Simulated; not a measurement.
Relaxation of a periodic cell of 17 atoms, Li8Tl4In4B (host Li2TlIn, host structure Fm-3m, interstitial B), to a largest force component of 0.03 eV/Å in at most 60 steps.

Method: DFT PBE, scalar-relativistic, plane waves, PAW. Settings: cutoff 420 eV, k mesh 3x3x3, gaussian smearing 0.05 eV, no spin polarisation.

```xyz
17
Lattice="6.8044 0.0000 0.0000 0.0000 6.8044 0.0000 0.0000 0.0000 6.8044" Properties=species:S:1:pos:R:3:forces:R:3
Li 1.701 1.701 1.701 0.08 0.01 -0.02
Li 5.103 5.103 5.103 -0.18 -0.02 -0.13
Tl 0.000 0.000 0.000 0.11 -4.29 2.22
In 3.402 3.402 3.402 0.00 -0.04 -0.01
Li 5.103 5.103 1.701 0.01 0.00 -0.01
Li 1.701 1.701 5.103 1.61 0.02 -0.76
Tl 3.402 3.402 0.000 0.00 0.04 0.04
In 0.000 0.000 3.402 -0.01 0.15 0.07
Li 5.103 1.701 5.103 -2.22 0.01 -1.11
Li 1.701 5.103 1.701 -0.03 0.00 -0.02
Tl 3.402 0.000 3.402 0.00 0.08 0.02
In 0.000 3.402 0.000 0.13 4.95 2.60
Li 1.701 5.103 5.103 0.17 -0.01 -0.13
Li 5.103 1.701 1.701 -0.08 0.01 -0.03
Tl 0.000 3.402 3.402 0.00 -0.02 -0.02
In 3.402 0.000 0.000 0.00 -0.09 0.03
B -0.045 1.733 5.889 0.41 -0.80 -2.74
```

Problem. Where does it end, and by what steps?

Solution. The run converged. The force dipped under the threshold on the way, but the program's further checks kept it going. Limits of this set-up: coarse k mesh, odd electron count without spin, a small cell, in which the defect meets its images. After 10 steps the energy has fallen by 2.271 eV; B17 moved furthest, 0.72 Å. Joined: Li5–Li10 (3.40 → 3.00 Å), Li6–Li9 (3.40 → 2.51 Å), In8–B17 (3.03 → 2.31 Å), Tl15–B17 (3.00 → 2.43 Å).

| step | energy less start (eV) | largest force component (eV/Å) | accepted |
| --- | --- | --- | --- |
| 0 | 0.0000 | 4.954 | yes |
| 1 | -1.5282 | 1.366 | yes |
| 2 | -2.0283 | 0.286 | yes |
| 3 | -2.1413 | 0.260 | yes |
| 4 | -2.2270 | 0.087 | yes |
| 5 | -2.2554 | 0.041 | yes |
| 6 | -2.2670 | 0.025 | yes |
| 7 | -2.2652 | 0.062 | no |
| 8 | -2.2705 | 0.048 | yes |
| 9 | -2.2677 | 0.117 | no |
| 10 | -2.2715 | 0.004 | yes |

```xyz
17
Lattice="6.8044 0.0000 0.0000 0.0000 6.8044 0.0000 0.0000 0.0000 6.8044" Properties=species:S:1:pos:R:3
Li 1.798 1.699 1.735
Li 4.999 5.101 5.137
Tl -0.002 -0.021 0.062
In 3.400 3.529 3.311
Li 5.300 5.108 1.758
Li 2.146 1.707 5.149
Tl 3.399 3.528 0.164
In -0.003 0.083 3.529
Li 4.653 1.707 5.149
Li 1.499 5.108 1.758
Tl 3.400 -0.112 3.327
In -0.002 3.343 -0.017
Li 1.800 5.101 5.137
Li 5.001 1.699 1.734
Tl -0.003 3.409 3.439
In 3.399 -0.134 0.171
B -0.003 1.704 5.172
```

The run took 40 s on 4 threads of Intel(R) Xeon(R) 6975P-C (Granite Rapids) (shared host), peak memory 1 GiB.
